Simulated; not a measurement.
# ClH9O3Si3Sn: a spread of methods and bases

How do the results and run time of ClH9O3Si3Sn respond when the settings are drawn wide?

The runs use an electronic-structure code, Gaussian basis; the settings change from run to run.

### 1 The relaxed structure

An earlier PBE0-D4 in a triple-zeta def2 set relaxation fixed the geometry. Sn takes a core potential in def2 sets; no spin-orbit term is included.

SMILES `[SiH3][O][Sn]([Cl])([O][SiH3])[O][SiH3]`, 17 atoms, charge 0, spin multiplicity 1.

Atoms are counted from 1 here; the program's logs count them from 0.

Bond lengths: Si1–O2 1.645 Å, Si1–H9 1.484 Å, Si1–H10 1.488 Å, Si1–H11 1.484 Å, O2–Sn3 1.920 Å, Sn3–Cl4 2.295 Å, Sn3–O5 1.919 Å, Sn3–O7 1.913 Å, O5–Si6 1.645 Å, Si6–H12 1.485 Å, Si6–H13 1.490 Å, Si6–H14 1.483 Å, O7–Si8 1.646 Å, Si8–H15 1.487 Å, Si8–H16 1.486 Å, Si8–H17 1.483 Å. Angles: O2–Si1–H9 108.9°, O2–Si1–H10 110.5°, O2–Si1–H11 109.3°, H9–Si1–H10 109.3°, H9–Si1–H11 109.7°, H10–Si1–H11 109.2°, Si1–O2–Sn3 136.2°, O2–Sn3–Cl4 110.8°, O2–Sn3–O5 108.7°, O2–Sn3–O7 108.4°, Cl4–Sn3–O5 110.6°, Cl4–Sn3–O7 110.4°, O5–Sn3–O7 107.8°, Sn3–O5–Si6 134.1°, O5–Si6–H12 110.1°, O5–Si6–H13 110.4°, O5–Si6–H14 108.4°, H12–Si6–H13 108.8° and more.

As a file:

```xyz
17

Si    1.58731    0.63411    2.32016
O     0.27083    0.19704    1.43583
Sn   -0.05452   -0.42080   -0.35311
Cl    1.57666   -1.89206   -1.01646
O    -0.11359    1.09524   -1.52758
Si    0.46113    2.63390   -1.43954
O    -1.77098   -1.26450   -0.39827
Si   -2.32577   -2.80276   -0.58538
H     1.40205    2.02621    2.80089
H     2.82078    0.56074    1.49059
H     1.72346   -0.28130    3.48085
H    -0.62569    3.56141   -1.03530
H     1.56260    2.71964   -0.43995
H     0.97783    3.01796   -2.77571
H    -1.66477   -3.71904    0.38179
H    -2.05941   -3.29048   -1.96387
H    -3.78673   -2.77573   -0.33474
```

### 2 SPW92/x2c-TZVPPall

Options: atoms shaken by 0.15 Å.

File in.yaml:

```yaml
crystal:
  periodic: [false, false, false]
  atoms:
    - {symbol: Si, position_ang: [1.548030, 0.670459, 2.242539]}
    - {symbol: O, position_ang: [0.121436, -0.028108, 1.319275]}
    - {symbol: Sn, position_ang: [0.008883, -0.466814, -0.228495]}
    - {symbol: Cl, position_ang: [1.651804, -2.128970, -0.778148]}
    - {symbol: O, position_ang: [-0.074426, 1.086156, -1.509890]}
    - {symbol: Si, position_ang: [0.304814, 2.916461, -1.505186]}
    - {symbol: O, position_ang: [-1.736686, -1.297215, -0.623784]}
    - {symbol: Si, position_ang: [-2.255057, -2.670884, -0.266293]}
    - {symbol: H, position_ang: [1.459726, 2.131831, 2.922037]}
    - {symbol: H, position_ang: [2.787301, 0.420716, 1.283765]}
    - {symbol: H, position_ang: [1.637598, -0.184289, 3.298645]}
    - {symbol: H, position_ang: [-0.595930, 3.630451, -0.734080]}
    - {symbol: H, position_ang: [1.571959, 2.785625, -0.733804]}
    - {symbol: H, position_ang: [1.261787, 2.930652, -2.701016]}
    - {symbol: H, position_ang: [-1.834454, -3.801483, 0.556533]}
    - {symbol: H, position_ang: [-1.966206, -3.356153, -2.085686]}
    - {symbol: H, position_ang: [-3.606142, -2.793709, -0.458545]}
basis:
  gaussian: {orbitals: x2c-TZVPPall}
hamiltonian: {xc: {name: SPW92}}
```

Started as:

```sh
$ dft run in.yaml --threads 4 --pin off --events-out ev --progress --plain --max-ram 66560MiB --backend cuda --devices 0, --max-vram 37GiB
```

The program printed:

```text
Functional definition: SPW92
  name "SPW92"
  cite "Dirac, Proc. Camb. Phil. Soc. 26, 376 (1930) doi:10.1017/S0305004100016108"
  cite "Slater, Phys. Rev. 81, 385 (1951) doi:10.1103/PhysRev.81.385"
  cite "Perdew & Wang, Phys. Rev. B 45, 13244 (1992) doi:10.1103/PhysRevB.45.13244"
  exchange = slater_x
  correlation = pw_c
2755 factors; their error is unknown
mean field evaluation 1: about -210246.0963 eV, gradient 1.1e2 eV
mean field evaluation 2: about -209960.9741 eV, gradient 3.2e2 eV
mean field evaluation 4: about -210264.7209 eV, gradient 4.5e1 eV
mean field evaluation 8: about -210268.3507 eV, gradient 1.7e0 eV
mean field evaluation 16: about -210268.3004 eV, gradient 3.5e-3 eV
mean field -210268.30039011 eV, -7727.2175143636 hartree, gradient 7.5e-5 eV, S^2 0.000000; 0 other end points of the search recorded, 0 dependent functions left out
reference -210268.30045263 eV, -7727.2175166613 hartree; 71, 71 occupied and 376, 376 virtual orbitals, 2755 factors
Total energy: -210268.30045263 eV, -7727.2175166613 hartree
Relativity: scalar
```

Wall time 9 s (1 × H100 (card shared with other runs) with 4 threads of AMD EPYC 7R13, shared host); peak host memory 0.94 GiB.

### 3 rPW86-PBE/def2-SVPD

Set apart from the defaults: rVV10 dispersion, high accuracy, the search for lower states set to full.

File in.yaml:

```yaml
crystal:
  periodic: [false, false, false]
  atoms:
    - {symbol: Si, position_ang: [1.587309, 0.634114, 2.320160]}
    - {symbol: O, position_ang: [0.270834, 0.197042, 1.435834]}
    - {symbol: Sn, position_ang: [-0.054515, -0.420802, -0.353112]}
    - {symbol: Cl, position_ang: [1.576656, -1.892064, -1.016460]}
    - {symbol: O, position_ang: [-0.113586, 1.095240, -1.527583]}
    - {symbol: Si, position_ang: [0.461133, 2.633905, -1.439541]}
    - {symbol: O, position_ang: [-1.770981, -1.264499, -0.398266]}
    - {symbol: Si, position_ang: [-2.325765, -2.802757, -0.585377]}
    - {symbol: H, position_ang: [1.402047, 2.026208, 2.800891]}
    - {symbol: H, position_ang: [2.820778, 0.560740, 1.490593]}
    - {symbol: H, position_ang: [1.723456, -0.281297, 3.480851]}
    - {symbol: H, position_ang: [-0.625688, 3.561409, -1.035304]}
    - {symbol: H, position_ang: [1.562599, 2.719638, -0.439954]}
    - {symbol: H, position_ang: [0.977831, 3.017964, -2.775712]}
    - {symbol: H, position_ang: [-1.664765, -3.719036, 0.381787]}
    - {symbol: H, position_ang: [-2.059413, -3.290479, -1.963873]}
    - {symbol: H, position_ang: [-3.786729, -2.775726, -0.334735]}
basis:
  gaussian: {orbitals: def2-SVPD}
hamiltonian: {xc: {name: rPW86-PBE}, dispersion: rvv10}
accuracy: high
scf: {lower_state_search: full}
output: {forces: true}
```

Same command.

The program printed:

```text
Functional definition: rPW86-PBE+rVV10
  name "rPW86-PBE+rVV10"
  cite "Murray, Lee & Langreth, J. Chem. Theory Comput. 5, 2754 (2009) doi:10.1021/ct900365q"
  cite "Perdew, Burke & Ernzerhof, Phys. Rev. Lett. 77, 3865 (1996) doi:10.1103/PhysRevLett.77.3865"
  cite "Vydrov & Van Voorhis, J. Chem. Phys. 133, 244103 (2010) doi:10.1063/1.3521275"
  cite "Sabatini, Gorni & de Gironcoli, Phys. Rev. B 87, 041108(R) (2013) doi:10.1103/PhysRevB.87.041108"
  parent "pbe"
  exchange = rpw86_x
  correlation = pbe_c + rvv10(6.3, 0.0093)
5458 factors; integrals over basis functions are off by at most 1.1e-8 eV
mean field evaluation 1: about -48280.7499 eV, gradient 1.1e2 eV
mean field evaluation 2: about -48280.7557 eV, gradient 1.1e2 eV
mean field evaluation 4: about -48300.0030 eV, gradient 3.6e1 eV
mean field evaluation 8: about -48304.0310 eV, gradient 9.1e-1 eV
mean field evaluation 16: about -48304.0324 eV, gradient 3.0e-3 eV
mean field -48304.03244002 eV, -1775.1404505215 hartree, gradient 2.1e-8 eV, S^2 0.000000; 0 other end points of the search recorded, 0 dependent functions left out
the calculation of the forces begins
reference -48304.03246394 eV, -1775.1404514007 hartree; 57, 57 occupied and 215, 215 virtual orbitals, 5458 factors
Total energy: -48304.03246394 eV, -1775.1404514007 hartree
Atom 0 at     1.587309     0.634114     2.320160 Å, force     1.069251     0.347420     0.715541 eV/Å
Atom 1 at     0.270834     0.197042     1.435834 Å, force    -0.992782     0.082599     0.563292 eV/Å
Atom 2 at    -0.054515    -0.420802    -0.353112 Å, force     0.306692    -0.287646    -0.125109 eV/Å
Atom 3 at     1.576656    -1.892064    -1.016460 Å, force     0.851850    -0.767490    -0.348228 eV/Å
Atom 4 at    -0.113586     1.095240    -1.527583 Å, force    -0.607094    -0.256468    -0.997144 eV/Å
Atom 5 at     0.461133     2.633905    -1.439541 Å, force     0.465005     1.242270     0.064350 eV/Å
Atom 6 at    -1.770981    -1.264499    -0.398266 Å, force    -0.839837     0.805208     0.146167 eV/Å
Atom 7 at    -2.325765    -2.802757    -0.585377 Å, force    -0.433472    -1.256437    -0.156159 eV/Å
Atom 8 at     1.402047     2.026208     2.800891 Å, force    -0.045533     0.247584     0.082068 eV/Å
Atom 9 at     2.820778     0.560740     1.490593 Å, force     0.223261    -0.009796    -0.144176 eV/Å
Atom 10 at     1.723456    -0.281297     3.480851 Å, force     0.014990    -0.160716     0.205630 eV/Å
Atom 11 at    -0.625688     3.561409    -1.035304 Å, force    -0.195912     0.158565     0.070576 eV/Å
Atom 12 at     1.562599     2.719638    -0.439954 Å, force     0.194756     0.013538     0.184726 eV/Å
Atom 13 at     0.977831     3.017964    -2.775712 Å, force     0.085327     0.058172    -0.236593 eV/Å
Atom 14 at    -1.664765    -3.719036     0.381787 Å, force     0.110758    -0.159157     0.169716 eV/Å
Atom 15 at    -2.059413    -3.290479    -1.963873 Å, force     0.042962    -0.083594    -0.241453 eV/Å
Atom 16 at    -3.786729    -2.775726    -0.334735 Å, force    -0.250220     0.025947     0.046795 eV/Å
Dipole moment:     0.046402     0.043196     0.052508 e Å
```

Wall time 20 s (1 × H100 (card shared with other runs) with 4 threads of AMD EPYC 7R13, shared host); peak host memory 1.6 GiB.

Largest force 1.338 eV/Å, dipole 0.40 D.

### 4 CAM-B3LYP/STO-3G

Options: atoms shaken by 0.08 Å, the search for lower states set to full.

File in.yaml:

```yaml
crystal:
  periodic: [false, false, false]
  atoms:
    - {symbol: Si, position_ang: [1.626376, 0.572363, 2.342849]}
    - {symbol: O, position_ang: [0.233528, 0.164804, 1.439244]}
    - {symbol: Sn, position_ang: [-0.113203, -0.292091, -0.276891]}
    - {symbol: Cl, position_ang: [1.662883, -1.854773, -1.062421]}
    - {symbol: O, position_ang: [-0.196200, 0.967260, -1.541608]}
    - {symbol: Si, position_ang: [0.430816, 2.618165, -1.405704]}
    - {symbol: O, position_ang: [-1.773602, -1.114153, -0.404464]}
    - {symbol: Si, position_ang: [-2.277181, -2.931394, -0.546957]}
    - {symbol: H, position_ang: [1.380029, 1.966700, 2.690912]}
    - {symbol: H, position_ang: [2.781065, 0.541048, 1.500342]}
    - {symbol: H, position_ang: [1.709407, -0.254279, 3.552833]}
    - {symbol: H, position_ang: [-0.661313, 3.708425, -1.104784]}
    - {symbol: H, position_ang: [1.571567, 2.750211, -0.519579]}
    - {symbol: H, position_ang: [0.979510, 3.190305, -2.749574]}
    - {symbol: H, position_ang: [-1.597222, -3.778758, 0.296117]}
    - {symbol: H, position_ang: [-1.978067, -3.220113, -1.865198]}
    - {symbol: H, position_ang: [-3.906047, -2.902287, -0.377253]}
basis:
  gaussian: {orbitals: STO-3G}
hamiltonian: {xc: {name: CAM-B3LYP}}
scf: {lower_state_search: full}
```

Started as:

```sh
$ dft run in.yaml --threads 4 --pin off --events-out ev --progress --plain --max-ram 66560MiB --backend cpu
```

The program printed:

```text
Functional definition: CAM-B3LYP
  name "CAM-B3LYP"
  cite "Yanai, Tew & Handy, Chem. Phys. Lett. 393, 51 (2004) doi:10.1016/j.cplett.2004.06.011"
  cite "Iikura, Tsuneda, Yanai & Hirao, J. Chem. Phys. 115, 3540 (2001) doi:10.1063/1.1383587"
  cite "Becke, Phys. Rev. A 38, 3098 (1988) doi:10.1103/PhysRevA.38.3098"
  cite "Lee, Yang & Parr, Phys. Rev. B 37, 785 (1988) doi:10.1103/PhysRevB.37.785"
  cite "Vosko, Wilk & Nusair, Can. J. Phys. 58, 1200 (1980) doi:10.1139/p80-159"
  parameter alpha = 0.19
  parameter beta = 0.46
  parameter omega = 0.33/bohr
  parameter ac = 0.81
  # Exact exchange under (alpha + beta erf(omega r))/r, Becke's under what is left of 1/r.
  exchange = (1 - alpha - beta)*b88_x + beta*b88_x_sr(omega) + alpha*exact_x + beta*exact_x_lr(omega)
  correlation = (1 - ac)*vwn5_c + ac*lyp_c
1107 factors; integrals over basis functions are off by at most 3.7e-5 eV
375 factors; integrals over basis functions are off by at most 3.4e-6 eV
mean field evaluation 1: about -204268.2250 eV, gradient 4.3e1 eV
mean field evaluation 2: about -204268.1561 eV, gradient 4.3e1 eV
mean field evaluation 4: about -204275.2509 eV, gradient 7.1e0 eV
mean field evaluation 8: about -204275.4290 eV, gradient 8.1e-2 eV
mean field evaluation 16: about -204275.4290 eV, gradient 1.5e-5 eV
mean field -204275.42904813 eV, -7506.9835546600 hartree, gradient 1.5e-5 eV, S^2 0.000000; 0 other end points of the search recorded, 0 dependent functions left out
reference -204275.42919072 eV, -7506.9835599000 hartree; 71, 71 occupied and 16, 16 virtual orbitals, 1107 factors
Total energy: -204275.42919072 eV, -7506.9835599000 hartree
```

It took 1.8 s on 4 threads of AMD EPYC 7R13, shared host; peak memory 0.42 GiB.

### 5 B97/def2-SVP

This run has the search for lower states set to off.

File in.yaml:

```yaml
crystal:
  periodic: [false, false, false]
  atoms:
    - {symbol: Si, position_ang: [1.587309, 0.634114, 2.320160]}
    - {symbol: O, position_ang: [0.270834, 0.197042, 1.435834]}
    - {symbol: Sn, position_ang: [-0.054515, -0.420802, -0.353112]}
    - {symbol: Cl, position_ang: [1.576656, -1.892064, -1.016460]}
    - {symbol: O, position_ang: [-0.113586, 1.095240, -1.527583]}
    - {symbol: Si, position_ang: [0.461133, 2.633905, -1.439541]}
    - {symbol: O, position_ang: [-1.770981, -1.264499, -0.398266]}
    - {symbol: Si, position_ang: [-2.325765, -2.802757, -0.585377]}
    - {symbol: H, position_ang: [1.402047, 2.026208, 2.800891]}
    - {symbol: H, position_ang: [2.820778, 0.560740, 1.490593]}
    - {symbol: H, position_ang: [1.723456, -0.281297, 3.480851]}
    - {symbol: H, position_ang: [-0.625688, 3.561409, -1.035304]}
    - {symbol: H, position_ang: [1.562599, 2.719638, -0.439954]}
    - {symbol: H, position_ang: [0.977831, 3.017964, -2.775712]}
    - {symbol: H, position_ang: [-1.664765, -3.719036, 0.381787]}
    - {symbol: H, position_ang: [-2.059413, -3.290479, -1.963873]}
    - {symbol: H, position_ang: [-3.786729, -2.775726, -0.334735]}
basis:
  gaussian: {orbitals: def2-SVP}
hamiltonian: {xc: {name: B97}}
scf: {lower_state_search: off}
```

Same command.

The program printed:

```text
Functional definition: B97
  name "B97"
  cite "Becke, J. Chem. Phys. 107, 8554 (1997) doi:10.1063/1.475007"
  parameter cx = 0.1943
  parameter cx0 = 0.8094
  parameter cx1 = 0.5073
  parameter cx2 = 0.7481
  parameter css0 = 0.1737
  parameter css1 = 2.3487
  parameter css2 = -2.4868
  parameter cos0 = 0.9454
  parameter cos1 = 0.7471
  parameter cos2 = -4.5961
  exchange = spin_sum(e_x_unif_s*poly(b97_u_x, cx0, cx1, cx2)) + cx*exact_x
  correlation = spin_sum(e_c_pw_same_spin*poly(b97_u_same, css0, css1, css2))
      + integral(e_c_pw_opposite_spin*poly(b97_u_opposite, cos0, cos1, cos2))
these checks for a lower state are left out or cut short: stability, starts, cluster_reference, orbital_swaps, neighbouring_geometries, increment
1835 factors; integrals over basis functions are off by at most 1.1e-3 eV
mean field evaluation 1: about -48243.2659 eV, gradient 8.6e1 eV
mean field evaluation 2: about -48201.1117 eV, gradient 1.7e2 eV
mean field evaluation 4: about -48256.2802 eV, gradient 8.8e0 eV
mean field evaluation 8: about -48256.5577 eV, gradient 1.0e0 eV
mean field evaluation 16: about -48256.5597 eV, gradient 6.0e-5 eV
mean field -48256.55971180 eV, -1773.3958599377 hartree, gradient 1.2e-6 eV, S^2 0.000000; 0 other end points of the search recorded, 0 dependent functions left out
reference -48256.55974850 eV, -1773.3958612865 hartree; 57, 57 occupied and 128, 128 virtual orbitals, 1835 factors
Total energy: -48256.55974850 eV, -1773.3958612865 hartree
Checks for a lower state left out: stability, starts, cluster_reference, orbital_swaps, neighbouring_geometries, increment
```

Wall time 3.9 s (4 threads of AMD EPYC 7R13, shared host); peak memory 0.6 GiB.

### 6 SPW92/def2-SVP

Set apart from the defaults: charge -1, multiplicity 2.

Edit in.yaml of step 5 so:

```diff
@@ -22,3 +22,5 @@
   gaussian: {orbitals: def2-SVP}
-hamiltonian: {xc: {name: B97}}
-scf: {lower_state_search: off}
+total_charge: -1
+magnetization: {spin_polarized: true, initial_magnetization: 1}
+hamiltonian: {xc: {name: SPW92}}
+output: {forces: true}
```

Same command.

The program printed:

```text
Functional definition: SPW92
  name "SPW92"
  cite "Dirac, Proc. Camb. Phil. Soc. 26, 376 (1930) doi:10.1017/S0305004100016108"
  cite "Slater, Phys. Rev. 81, 385 (1951) doi:10.1103/PhysRev.81.385"
  cite "Perdew & Wang, Phys. Rev. B 45, 13244 (1992) doi:10.1103/PhysRevB.45.13244"
  exchange = slater_x
  correlation = pw_c
2025 factors; their error is unknown
mean field evaluation 1: about -48063.3899 eV, gradient 5.2e1 eV
mean field evaluation 2: about -48000.6580 eV, gradient 1.4e2 eV
mean field evaluation 4: about -48073.2319 eV, gradient 9.4e0 eV
mean field evaluation 8: about -48073.6914 eV, gradient 2.1e-1 eV
mean field evaluation 16: about -48073.5705 eV, gradient 1.4e-3 eV
mean field -48073.57053614 eV, -1766.6711317666 hartree, gradient 3.5e-5 eV, S^2 0.750288; 1 other end points of the search recorded, 0 dependent functions left out
the calculation of the forces begins
reference -48073.57059335 eV, -1766.6711338692 hartree; 58, 57 occupied and 127, 128 virtual orbitals, 2025 factors
Total energy: -48073.57059335 eV, -1766.6711338692 hartree
Atom 0 at     1.587309     0.634114     2.320160 Å, force    -0.674572    -0.206506    -0.595489 eV/Å
Atom 1 at     0.270834     0.197042     1.435834 Å, force     0.180501     0.862161     2.551521 eV/Å
Atom 2 at    -0.054515    -0.420802    -0.353112 Å, force     0.546632    -0.283817    -0.089199 eV/Å
Atom 3 at     1.576656    -1.892064    -1.016460 Å, force     1.916113    -1.782888    -0.782076 eV/Å
Atom 4 at    -0.113586     1.095240    -1.527583 Å, force    -0.273654     2.044050    -1.783353 eV/Å
Atom 5 at     0.461133     2.633905    -1.439541 Å, force    -0.300826    -0.826930     0.060268 eV/Å
Atom 6 at    -1.770981    -1.264499    -0.398266 Å, force    -2.591005    -1.007340    -0.030976 eV/Å
Atom 7 at    -2.325765    -2.802757    -0.585377 Å, force     0.453360     0.857138     0.091850 eV/Å
Atom 8 at     1.402047     2.026208     2.800891 Å, force     0.153160     0.479708     0.328235 eV/Å
Atom 9 at     2.820778     0.560740     1.490593 Å, force     0.510122     0.031262    -0.120126 eV/Å
Atom 10 at     1.723456    -0.281297     3.480851 Å, force     0.220504    -0.194498     0.509091 eV/Å
Atom 11 at    -0.625688     3.561409    -1.035304 Å, force    -0.240420     0.526493     0.089066 eV/Å
Atom 12 at     1.562599     2.719638    -0.439954 Å, force     0.396346     0.209307     0.298383 eV/Å
Atom 13 at     0.977831     3.017964    -2.775712 Å, force     0.225860     0.362205    -0.404473 eV/Å
Atom 14 at    -1.664765    -3.719036     0.381787 Å, force     0.073130    -0.470580     0.264983 eV/Å
Atom 15 at    -2.059413    -3.290479    -1.963873 Å, force    -0.050044    -0.352797    -0.431745 eV/Å
Atom 16 at    -3.786729    -2.775726    -0.334735 Å, force    -0.545207    -0.246968     0.044041 eV/Å
Dipole moment:     0.049967    -0.012052     0.026804 e Å
```

Run time: 2.9 s. Hardware: 4 threads of AMD EPYC 7R13, shared host; peak memory 0.37 GiB.

Largest force 2.780 eV/Å, ⟨S²⟩ 0.750.

### 7 RPBE/def2-SVP

Set apart from the defaults: multiplicity 3, D4 dispersion.

Edit in.yaml of step 6 so:

```diff
@@ -22,5 +22,3 @@
   gaussian: {orbitals: def2-SVP}
-total_charge: -1
-magnetization: {spin_polarized: true, initial_magnetization: 1}
-hamiltonian: {xc: {name: SPW92}}
-output: {forces: true}
+magnetization: {spin_polarized: true, initial_magnetization: 2}
+hamiltonian: {xc: {name: RPBE}, dispersion: d4}
```

The command is unchanged.

The program printed:

```text
Functional definition: RPBE
  name "RPBE"
  cite "Hammer, Hansen & Nørskov, Phys. Rev. B 59, 7413 (1999) doi:10.1103/PhysRevB.59.7413"
  cite "Perdew, Burke & Ernzerhof, Phys. Rev. Lett. 77, 3865 (1996) doi:10.1103/PhysRevLett.77.3865"
  parameter kappa = 0.804
  parameter beta = 0.06672455060314922
  exchange = rpbe_x(kappa = kappa, mu = beta*pi^2/3)
  correlation = pbe_c(beta = beta)
2025 factors; their error is unknown
mean field evaluation 1: about -48233.1430 eV, gradient 7.3e1 eV
mean field evaluation 2: about -48025.5439 eV, gradient 2.1e2 eV
mean field evaluation 4: about -48239.8400 eV, gradient 4.6e1 eV
mean field evaluation 8: about -48254.4627 eV, gradient 1.2e1 eV
mean field evaluation 16: about -48255.6125 eV, gradient 1.4e-2 eV
mean field evaluation 32: about -48255.3102 eV, gradient 4.9e0 eV
mean field evaluation 64: about -48255.5838 eV, gradient 1.8e0 eV
mean field evaluation 96: about -48255.5345 eV, gradient 1.2e0 eV
mean field evaluation 128: about -48255.5919 eV, gradient 4.0e-1 eV
mean field -48255.61248233 eV, -1773.3610498969 hartree, gradient 2.7e-6 eV, S^2 2.001950; 10 other end points of the search recorded, 0 dependent functions left out
reference -48255.61253907 eV, -1773.3610519817 hartree; 58, 56 occupied and 127, 129 virtual orbitals, 2025 factors
Total energy: -48257.19830187 eV, -1773.4193276897 hartree
```

It took 47 s on 4 threads of AMD EPYC 7R13, shared host; peak memory 0.73 GiB.

⟨S²⟩ 2.002.

(Continued in part 2 of 2.)
